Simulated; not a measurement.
**C₄H₁₀Cl₂InN: one molecule under many settings**

Aim: run C₄H₁₀Cl₂InN under a spread of inputs, and see what each costs and gives.

Method: the settings change from run to run; program: unnamed code, Gaussian basis.

## 1. The geometry

The geometry comes from an earlier relaxation with PBE0-D4 in a triple-zeta def2 set; it is a stationary point, not always the lowest conformer. In takes a core potential in def2 sets; no spin-orbit term is included.

SMILES `CC(C)(C)[NH][In]([Cl])[Cl]`, 18 atoms, charge 0, spin multiplicity 1.

Atoms are counted from 1 here; the program's logs count them from 0.

Bond lengths: C1–C2 1.529 Å, C1–H9 1.093 Å, C1–H10 1.093 Å, C1–H11 1.095 Å, C2–C3 1.523 Å, C2–C4 1.527 Å, C2–N5 1.464 Å, C3–H12 1.092 Å, C3–H13 1.092 Å, C3–H14 1.094 Å, C4–H15 1.092 Å, C4–H16 1.092 Å, C4–H17 1.094 Å, N5–In6 2.002 Å, N5–H18 1.013 Å, In6–Cl7 2.312 Å, In6–Cl8 2.316 Å. Angles: C2–C1–H9 110.6°, C2–C1–H10 111.6°, C2–C1–H11 110.4°, H9–C1–H10 108.2°, H9–C1–H11 108.3°, H10–C1–H11 107.7°, C1–C2–C3 109.8°, C1–C2–C4 109.6°, C1–C2–N5 112.0°, C3–C2–C4 109.7°, C3–C2–N5 108.6°, C4–C2–N5 107.1°, C2–C3–H12 110.4°, C2–C3–H13 110.7°, C2–C3–H14 111.3°, H12–C3–H13 108.6°, H12–C3–H14 108.4°, H13–C3–H14 107.3° and more.

## 2. r2SCANh/ANO-RCC-VTZP

Set apart from the defaults: D3(BJ) with three-body dispersion.

File in.yaml:

```yaml
crystal:
  periodic: [false, false, false]
  atoms:
    - {symbol: C, position_ang: [0.674993, 1.412978, 0.022709]}
    - {symbol: C, position_ang: [0.126243, 0.045127, 0.428602]}
    - {symbol: C, position_ang: [1.122609, -1.042729, 0.051760]}
    - {symbol: C, position_ang: [-0.119480, 0.017848, 1.935148]}
    - {symbol: N, position_ang: [-1.152836, -0.246718, -0.222177]}
    - {symbol: In, position_ang: [-1.409272, -0.456996, -2.196230]}
    - {symbol: Cl, position_ang: [0.210861, -0.992862, -3.756310]}
    - {symbol: Cl, position_ang: [-3.570436, -0.370525, -3.025246]}
    - {symbol: H, position_ang: [-0.047874, 2.200831, 0.249796]}
    - {symbol: H, position_ang: [1.606605, 1.644220, 0.546169]}
    - {symbol: H, position_ang: [0.882945, 1.437791, -1.052069]}
    - {symbol: H, position_ang: [0.745748, -2.023767, 0.348122]}
    - {symbol: H, position_ang: [2.081880, -0.874949, 0.545732]}
    - {symbol: H, position_ang: [1.309556, -1.055532, -1.026458]}
    - {symbol: H, position_ang: [0.808472, 0.200410, 2.481624]}
    - {symbol: H, position_ang: [-0.518182, -0.951841, 2.238905]}
    - {symbol: H, position_ang: [-0.835852, 0.791875, 2.226501]}
    - {symbol: H, position_ang: [-1.915981, 0.264861, 0.203421]}
basis:
  gaussian: {orbitals: ANO-RCC-VTZP}
hamiltonian: {xc: {name: r2SCANh}, dispersion: d3bjatm}
```

The run is started by

```
> dft run in.yaml --threads 5 --pin off --events-out ev --progress --plain --max-ram 66560MiB --backend cuda --devices 0, --max-vram 37GiB
```

Output:

```text
Functional definition: r2SCANh
  name "r2SCANh"
  cite "Bursch, Neugebauer, Ehlert & Grimme, J. Chem. Phys. 156, 134105 (2022) doi:10.1063/5.0086040"
  cite "Furness, Kaplan, Ning, Perdew & Sun, J. Phys. Chem. Lett. 11, 8208 (2020) doi:10.1021/acs.jpclett.0c02405"
  cite "Furness, Kaplan, Ning, Perdew & Sun, J. Phys. Chem. Lett. 11, 9248 (2020) doi:10.1021/acs.jpclett.0c03077"
  parent r2scan
  parameter a = 0.1
  parameter k0 = 0.174
  parameter k1 = 0.065
  parameter a1 = 4.9479
  exchange = (1 - a)*r2scan_x(k0 = k0, k1 = k1, a1 = a1) + a*exact_x
  correlation = r2scan_c
2993 factors; their error is unknown
mean field evaluation 1: about -190937.0674 eV, gradient 9.1e1 eV
mean field evaluation 2: about -190864.2746 eV, gradient 1.8e2 eV
mean field evaluation 4: about -190955.4657 eV, gradient 1.1e1 eV
mean field evaluation 8: about -190955.7326 eV, gradient 3.6e-1 eV
mean field evaluation 16: about -190955.7621 eV, gradient 5.5e-4 eV
mean field -190955.76214645 eV, -7017.4948244176 hartree, gradient 1.6e-5 eV, S^2 0.000000; 0 other end points of the search recorded, 0 dependent functions left out
reference -190955.76217423 eV, -7017.4948254387 hartree; 62, 62 occupied and 364, 364 virtual orbitals, 2993 factors
Total energy: -190955.93712163 eV, -7017.5012546369 hartree
Relativity: scalar
```

It took 14 s on 1 × H100 (card shared with other runs) with 5 threads of AMD EPYC 7R13, shared host; peak host memory 1.3 GiB.

## 3. CAM-B3LYP/def2-TZVPD

Options: coordinates scaled by 0.96.

File in.yaml:

```yaml
crystal:
  periodic: [false, false, false]
  atoms:
    - {symbol: C, position_ang: [0.647993, 1.356459, 0.021801]}
    - {symbol: C, position_ang: [0.121194, 0.043322, 0.411458]}
    - {symbol: C, position_ang: [1.077705, -1.001020, 0.049689]}
    - {symbol: C, position_ang: [-0.114700, 0.017134, 1.857742]}
    - {symbol: N, position_ang: [-1.106723, -0.236850, -0.213290]}
    - {symbol: In, position_ang: [-1.352901, -0.438716, -2.108380]}
    - {symbol: Cl, position_ang: [0.202427, -0.953147, -3.606057]}
    - {symbol: Cl, position_ang: [-3.427618, -0.355704, -2.904236]}
    - {symbol: H, position_ang: [-0.045959, 2.112798, 0.239804]}
    - {symbol: H, position_ang: [1.542341, 1.578451, 0.524322]}
    - {symbol: H, position_ang: [0.847627, 1.380279, -1.009986]}
    - {symbol: H, position_ang: [0.715918, -1.942817, 0.334197]}
    - {symbol: H, position_ang: [1.998605, -0.839951, 0.523903]}
    - {symbol: H, position_ang: [1.257173, -1.013311, -0.985399]}
    - {symbol: H, position_ang: [0.776133, 0.192393, 2.382359]}
    - {symbol: H, position_ang: [-0.497454, -0.913768, 2.149349]}
    - {symbol: H, position_ang: [-0.802418, 0.760200, 2.137441]}
    - {symbol: H, position_ang: [-1.839342, 0.254266, 0.195284]}
basis:
  gaussian: {orbitals: def2-TZVPD}
hamiltonian: {xc: {name: CAM-B3LYP}}
output: {forces: true}
```

Launched as before.

Output, shortened:

```text
Functional definition: CAM-B3LYP
  name "CAM-B3LYP"
  cite "Yanai, Tew & Handy, Chem. Phys. Lett. 393, 51 (2004) doi:10.1016/j.cplett.2004.06.011"
  cite "Iikura, Tsuneda, Yanai & Hirao, J. Chem. Phys. 115, 3540 (2001) doi:10.1063/1.1383587"
  cite "Becke, Phys. Rev. A 38, 3098 (1988) doi:10.1103/PhysRevA.38.3098"
  cite "Lee, Yang & Parr, Phys. Rev. B 37, 785 (1988) doi:10.1103/PhysRevB.37.785"
  cite "Vosko, Wilk & Nusair, Can. J. Phys. 58, 1200 (1980) doi:10.1139/p80-159"
[...]
  # Exact exchange under (alpha + beta erf(omega r))/r, Becke's under what is left of 1/r.
[...]
2483 factors; their error is unknown
950 factors; integrals over basis functions are off by at most 3.7e-5 eV
[...]
mean field -36022.87923421 eV, -1323.8163946727 hartree, gradient 5.5e-5 eV, S^2 0.000000; 0 other end points of the search recorded, 0 dependent functions left out
[...]
Atom 8 at    -0.045959     2.112798     0.239804 Å, force    -1.023560     1.202935     0.320207 eV/Å
Atom 9 at     1.542341     1.578451     0.524322 Å, force     1.363151     0.388137     0.732682 eV/Å
Atom 10 at     0.847627     1.380279    -1.009986 Å, force     0.332412     0.111963    -1.547420 eV/Å
Atom 11 at     0.715918    -1.942817     0.334197 Å, force    -0.501169    -1.476938     0.422961 eV/Å
Atom 12 at     1.998605    -0.839951     0.523903 Å, force     1.452344     0.181405     0.698938 eV/Å
Atom 13 at     1.257173    -1.013311    -0.985399 Å, force     0.331668    -0.073232    -1.502964 eV/Å
Atom 14 at     0.776133     0.192393     2.382359 Å, force     1.328294     0.263915     0.891543 eV/Å
Atom 15 at    -0.497454    -0.913768     2.149349 Å, force    -0.589924    -1.415423     0.508338 eV/Å
Atom 16 at    -0.802418     0.760200     2.137441 Å, force    -1.051138     1.114971     0.481559 eV/Å
Atom 17 at    -1.839342     0.254266     0.195284 Å, force    -1.585762     0.845492     0.891423 eV/Å
Dipole moment:     0.255024     0.243024     0.623053 e Å
```

Run time: 33 s. Hardware: 1 × H100 (card shared with other runs) with 5 threads of AMD EPYC 7R13, shared host; peak host memory 1.1 GiB.

Largest force 2.006 eV/Å, dipole 3.44 D.

## 4. wB97X-V/x2c-TZVPPall

Options: charge +1, multiplicity 2, atoms shaken by 0.15 Å.

File in.yaml:

```yaml
crystal:
  periodic: [false, false, false]
  atoms:
    - {symbol: C, position_ang: [0.803844, 1.250644, 0.070232]}
    - {symbol: C, position_ang: [0.251006, -0.111674, 0.409406]}
    - {symbol: C, position_ang: [0.771931, -0.825957, 0.032973]}
    - {symbol: C, position_ang: [-0.360117, 0.049190, 2.025084]}
    - {symbol: N, position_ang: [-1.262625, -0.319162, -0.425643]}
    - {symbol: In, position_ang: [-1.235055, -0.459909, -2.215642]}
    - {symbol: Cl, position_ang: [0.143620, -1.018511, -3.576736]}
    - {symbol: Cl, position_ang: [-3.872453, -0.422581, -2.845713]}
    - {symbol: H, position_ang: [-0.264233, 2.473229, 0.177063]}
    - {symbol: H, position_ang: [1.461049, 1.661404, 0.280112]}
    - {symbol: H, position_ang: [0.933951, 1.510225, -1.146659]}
    - {symbol: H, position_ang: [0.779377, -1.834722, 0.041860]}
    - {symbol: H, position_ang: [2.138805, -0.770676, 0.550396]}
    - {symbol: H, position_ang: [1.384264, -1.222562, -1.262667]}
    - {symbol: H, position_ang: [0.910970, 0.279192, 2.357958]}
    - {symbol: H, position_ang: [-0.368951, -0.999567, 2.446289]}
    - {symbol: H, position_ang: [-0.797966, 0.908788, 2.457865]}
    - {symbol: H, position_ang: [-1.823151, 0.251195, 0.264736]}
basis:
  gaussian: {orbitals: x2c-TZVPPall}
total_charge: 1
magnetization: {spin_polarized: true, initial_magnetization: 1}
hamiltonian: {xc: {name: wB97X-V}}
output: {forces: true}
```

The command is unchanged.

Output, shortened:

```text
Functional definition: wB97X-V
  name "wB97X-V"
  cite "Mardirossian & Head-Gordon, Phys. Chem. Chem. Phys. 16, 9904 (2014) doi:10.1039/C3CP54374A"
  cite "Becke, J. Chem. Phys. 107, 8554 (1997) doi:10.1063/1.475007"
  cite "Vydrov & Van Voorhis, J. Chem. Phys. 133, 244103 (2010) doi:10.1063/1.3521275"
[...]
      + integral(e_c_pw_opposite_spin*poly(b97_u_opposite, cos0, cos1)) + vv10(b, c)
2714 factors; their error is unknown
554 factors; integrals over basis functions are off by at most 2.1e-5 eV
[...]
mean field -190916.27113385 eV, -7016.0435564724 hartree, gradient 1.6e-5 eV, S^2 0.792160; 6 other end points of the search recorded, 0 dependent functions left out
[...]
reference -190916.27113127 eV, -7016.0435563778 hartree; 62, 61 occupied and 377, 378 virtual orbitals, 2714 factors
Total energy: -190916.27113127 eV, -7016.0435563778 hartree
Relativity: scalar
[...]
Atom 8 at    -0.264233     2.473229     0.177063 Å, force     2.839132    -3.606347     0.134086 eV/Å
Atom 9 at     1.461049     1.661404     0.280112 Å, force    19.969389    10.802643     8.365644 eV/Å
Atom 10 at     0.933951     1.510225    -1.146659 Å, force    -0.678396    -1.638468     2.730848 eV/Å
Atom 11 at     0.779377    -1.834722     0.041860 Å, force    -1.648301    -3.537974     1.340619 eV/Å
Atom 12 at     2.138805    -0.770676     0.550396 Å, force    -2.647469     0.109492    -1.617054 eV/Å
Atom 13 at     1.384264    -1.222562    -1.262667 Å, force    -0.947631     2.325199     2.139144 eV/Å
Atom 14 at     0.910970     0.279192     2.357958 Å, force    -3.759726    -0.431513    -0.412226 eV/Å
Atom 15 at    -0.368951    -0.999567     2.446289 Å, force    -1.178681     1.282641    -0.470836 eV/Å
Atom 16 at    -0.797966     0.908788     2.457865 Å, force    -1.379781     0.780951    -0.491819 eV/Å
Atom 17 at    -1.823151     0.251195     0.264736 Å, force     0.132801    -1.205909    -1.635019 eV/Å
Dipole moment:     1.726938     0.187550     1.719535 e Å
```

Run time: 64 s. Hardware: 1 × H100 (card shared with other runs) with 5 threads of AMD EPYC 7R13, shared host; peak host memory 1.6 GiB.

Largest force 76.638 eV/Å, ⟨S²⟩ 0.792.

## 5. B97M-V/def2-SVPD

Options: atoms shaken by 0.03 Å.

File in.yaml:

```yaml
crystal:
  periodic: [false, false, false]
  atoms:
    - {symbol: C, position_ang: [0.719463, 1.489712, 0.062886]}
    - {symbol: C, position_ang: [0.172396, 0.006572, 0.429569]}
    - {symbol: C, position_ang: [1.130663, -1.037262, 0.044566]}
    - {symbol: C, position_ang: [-0.118052, -0.011340, 1.937046]}
    - {symbol: N, position_ang: [-1.107769, -0.190508, -0.245542]}
    - {symbol: In, position_ang: [-1.469238, -0.509388, -2.168289]}
    - {symbol: Cl, position_ang: [0.228303, -0.985280, -3.732614]}
    - {symbol: Cl, position_ang: [-3.563608, -0.323398, -3.029505]}
    - {symbol: H, position_ang: [-0.026071, 2.235058, 0.247524]}
    - {symbol: H, position_ang: [1.555167, 1.643976, 0.524838]}
    - {symbol: H, position_ang: [0.905963, 1.466134, -1.009048]}
    - {symbol: H, position_ang: [0.754166, -2.053973, 0.334785]}
    - {symbol: H, position_ang: [2.089276, -0.875223, 0.571541]}
    - {symbol: H, position_ang: [1.352643, -1.042395, -1.021072]}
    - {symbol: H, position_ang: [0.843032, 0.170299, 2.455616]}
    - {symbol: H, position_ang: [-0.482438, -0.928843, 2.254943]}
    - {symbol: H, position_ang: [-0.829083, 0.766025, 2.150122]}
    - {symbol: H, position_ang: [-1.876574, 0.292618, 0.253678]}
basis:
  gaussian: {orbitals: def2-SVPD}
hamiltonian: {xc: {name: B97M-V}}
output: {forces: true}
```

The run is started by

```
> dft run in.yaml --threads 5 --pin off --events-out ev --progress --plain --max-ram 66560MiB --backend cpu
```

Output, shortened:

```text
Functional definition: B97M-V
  name "B97M-V"
  cite "Mardirossian & Head-Gordon, J. Chem. Phys. 142, 074111 (2015) doi:10.1063/1.4907719"
  cite "Becke, J. Chem. Phys. 107, 8554 (1997) doi:10.1063/1.475007"
  cite "Vydrov & Van Voorhis, J. Chem. Phys. 133, 244103 (2010) doi:10.1063/1.3521275"
  # Of w^i u^j: cxij and so on, Table III.
[...]
  gx(w, u) = cx00 + cx01*u + cx02*u^2 + (cx10 + cx11*u)*w
  gss(w, u) = css00 + css02*u^2 + css10*w + (css32*w^3 + css42*w^4)*u^2
  gos(w, u) = cos00 + cos01*u + cos03*u^3 + cos10*w + cos32*w^3*u^2
[...]
      + integral(e_c_pw_mod_opposite_spin*gos(b97_w_opposite, b97_u_opposite)) + vv10(b, c)
2396 factors; their error is unknown
[...]
mean field -36004.90086775 eV, -1323.1557018914 hartree, gradient 2.1e-5 eV, S^2 0.000000; 0 other end points of the search recorded, 0 dependent functions left out
[...]
Atom 8 at    -0.026071     2.235058     0.247524 Å, force    -0.502383     0.468096     0.369999 eV/Å
Atom 9 at     1.555167     1.643976     0.524838 Å, force     5.339752     1.329976     3.069416 eV/Å
Atom 10 at     0.905963     1.466134    -1.009048 Å, force     0.115763     0.160363    -0.289714 eV/Å
Atom 11 at     0.754166    -2.053973     0.334785 Å, force     0.264891     0.746947    -0.247007 eV/Å
Atom 12 at     2.089276    -0.875223     0.571541 Å, force    -0.242991    -0.139753    -0.202956 eV/Å
Atom 13 at     1.352643    -1.042395    -1.021072 Å, force    -0.017420    -0.006367    -0.262773 eV/Å
Atom 14 at     0.843032     0.170299     2.455616 Å, force    -0.506654     0.134637     0.071339 eV/Å
Atom 15 at    -0.482438    -0.928843     2.254943 Å, force    -0.882419    -2.011374     0.603547 eV/Å
Atom 16 at    -0.829083     0.766025     2.150122 Å, force    -0.331039     0.502796     0.439249 eV/Å
Atom 17 at    -1.876574     0.292618     0.253678 Å, force     0.701790    -0.496495    -0.563205 eV/Å
Dipole moment:     0.146085     0.152701     0.729203 e Å
```

Run time: 19 s. Hardware: 5 threads of AMD EPYC 7R13, shared host; peak memory 0.74 GiB.

Largest force 6.858 eV/Å, dipole 3.65 D.

## 6. BHLYP/def2-mTZVP

Set apart from the defaults: finite nuclei, D3(BJ) dispersion, relativity set to scalar.

File in.yaml:

```yaml
crystal:
  periodic: [false, false, false]
  atoms:
    - {symbol: C, position_ang: [0.674993, 1.412978, 0.022709]}
    - {symbol: C, position_ang: [0.126243, 0.045127, 0.428602]}
    - {symbol: C, position_ang: [1.122609, -1.042729, 0.051760]}
    - {symbol: C, position_ang: [-0.119480, 0.017848, 1.935148]}
    - {symbol: N, position_ang: [-1.152836, -0.246718, -0.222177]}
    - {symbol: In, position_ang: [-1.409272, -0.456996, -2.196230]}
    - {symbol: Cl, position_ang: [0.210861, -0.992862, -3.756310]}
    - {symbol: Cl, position_ang: [-3.570436, -0.370525, -3.025246]}
    - {symbol: H, position_ang: [-0.047874, 2.200831, 0.249796]}
    - {symbol: H, position_ang: [1.606605, 1.644220, 0.546169]}
    - {symbol: H, position_ang: [0.882945, 1.437791, -1.052069]}
    - {symbol: H, position_ang: [0.745748, -2.023767, 0.348122]}
    - {symbol: H, position_ang: [2.081880, -0.874949, 0.545732]}
    - {symbol: H, position_ang: [1.309556, -1.055532, -1.026458]}
    - {symbol: H, position_ang: [0.808472, 0.200410, 2.481624]}
    - {symbol: H, position_ang: [-0.518182, -0.951841, 2.238905]}
    - {symbol: H, position_ang: [-0.835852, 0.791875, 2.226501]}
    - {symbol: H, position_ang: [-1.915981, 0.264861, 0.203421]}
basis:
  gaussian: {orbitals: def2-mTZVP, nuclear_model: gaussian}
hamiltonian: {xc: {name: BHLYP}, dispersion: d3bj, pseudopotentials: {relativity: scalar}}
output: {forces: true}
```

Same command.

Output, shortened:

```text
Functional definition: BHLYP
  name "BHLYP"
  cite "Becke, J. Chem. Phys. 98, 1372 (1993) doi:10.1063/1.464304"
  cite "Becke, Phys. Rev. A 38, 3098 (1988) doi:10.1103/PhysRevA.38.3098"
  cite "Lee, Yang & Parr, Phys. Rev. B 37, 785 (1988) doi:10.1103/PhysRevB.37.785"
[...]
2023 factors; integrals over basis functions are off by at most 1.2e-3 eV
[...]
mean field -36090.21993762 eV, -1326.2911198779 hartree, gradient 5.9e-5 eV, S^2 0.000000; 0 other end points of the search recorded, 0 dependent functions left out
[...]
reference -36090.22019468 eV, -1326.2911293247 hartree; 48, 48 occupied and 157, 157 virtual orbitals, 2023 factors
Total energy: -36090.98634303 eV, -1326.3192847572 hartree
Relativity: scalar
Atom 0 at     0.674993     1.412978     0.022709 Å, force     0.057046     0.155197    -0.063845 eV/Å
[...]
Atom 8 at    -0.047874     2.200831     0.249796 Å, force     0.208738    -0.217800    -0.073714 eV/Å
Atom 9 at     1.606605     1.644220     0.546169 Å, force    -0.267885    -0.063494    -0.155259 eV/Å
Atom 10 at     0.882945     1.437791    -1.052069 Å, force    -0.051733     0.015106     0.309488 eV/Å
Atom 11 at     0.745748    -2.023767     0.348122 Å, force     0.115248     0.286214    -0.095525 eV/Å
Atom 12 at     2.081880    -0.874949     0.545732 Å, force    -0.268450    -0.057151    -0.145256 eV/Å
Atom 13 at     1.309556    -1.055532    -1.026458 Å, force    -0.032032    -0.011569     0.342696 eV/Å
Atom 14 at     0.808472     0.200410     2.481624 Å, force    -0.267070    -0.051856    -0.135261 eV/Å
Atom 15 at    -0.518182    -0.951841     2.238905 Å, force     0.115053     0.291534    -0.082234 eV/Å
Atom 16 at    -0.835852     0.791875     2.226501 Å, force     0.201733    -0.220375    -0.071449 eV/Å
Atom 17 at    -1.915981     0.264861     0.203421 Å, force     0.229978    -0.164672    -0.077998 eV/Å
Dipole moment:     0.265836     0.265632     0.693089 e Å
```

Run time: 8.5 s. Hardware: 5 threads of AMD EPYC 7R13, shared host; peak memory 0.76 GiB.

Largest force 0.344 eV/Å, dipole 3.79 D.

## 7. B97M-V/def2-TZVPD

This run has high accuracy.

in.yaml, as its differences from that of step 6:

```diff
@@ -22,4 +22,4 @@
 basis:
-  gaussian: {orbitals: def2-mTZVP, nuclear_model: gaussian}
-hamiltonian: {xc: {name: BHLYP}, dispersion: d3bj, pseudopotentials: {relativity: scalar}}
-output: {forces: true}
+  gaussian: {orbitals: def2-TZVPD}
+hamiltonian: {xc: {name: B97M-V}}
+accuracy: high
```

The run is started by

```
> dft run in.yaml --threads 5 --pin off --events-out ev --progress --plain --max-ram 66560MiB --backend cuda --devices 0, --max-vram 37GiB
```

Output, shortened:

```text
Functional definition: B97M-V
  name "B97M-V"
  cite "Mardirossian & Head-Gordon, J. Chem. Phys. 142, 074111 (2015) doi:10.1063/1.4907719"
  cite "Becke, J. Chem. Phys. 107, 8554 (1997) doi:10.1063/1.475007"
  cite "Vydrov & Van Voorhis, J. Chem. Phys. 133, 244103 (2010) doi:10.1063/1.3521275"
  # Of w^i u^j: cxij and so on, Table III.
[...]
  gx(w, u) = cx00 + cx01*u + cx02*u^2 + (cx10 + cx11*u)*w
  gss(w, u) = css00 + css02*u^2 + css10*w + (css32*w^3 + css42*w^4)*u^2
  gos(w, u) = cos00 + cos01*u + cos03*u^3 + cos10*w + cos32*w^3*u^2
[...]
      + integral(e_c_pw_mod_opposite_spin*gos(b97_w_opposite, b97_u_opposite)) + vv10(b, c)
7017 factors; integrals over basis functions are off by at most 2.4e-8 eV
[...]
mean field -36020.40926453 eV, -1323.7256249612 hartree, gradient 8.6e-8 eV, S^2 0.000000; 0 other end points of the search recorded, 0 dependent functions left out
reference -36020.40927599 eV, -1323.7256253824 hartree; 48, 48 occupied and 375, 375 virtual orbitals, 7017 factors
Total energy: -36020.40927599 eV, -1323.7256253824 hartree
```

Run time: 36 s. Hardware: 1 × H100 (card shared with other runs) with 5 threads of AMD EPYC 7R13, shared host; peak host memory 2.1 GiB.

(Continued in part 2 of 2.)
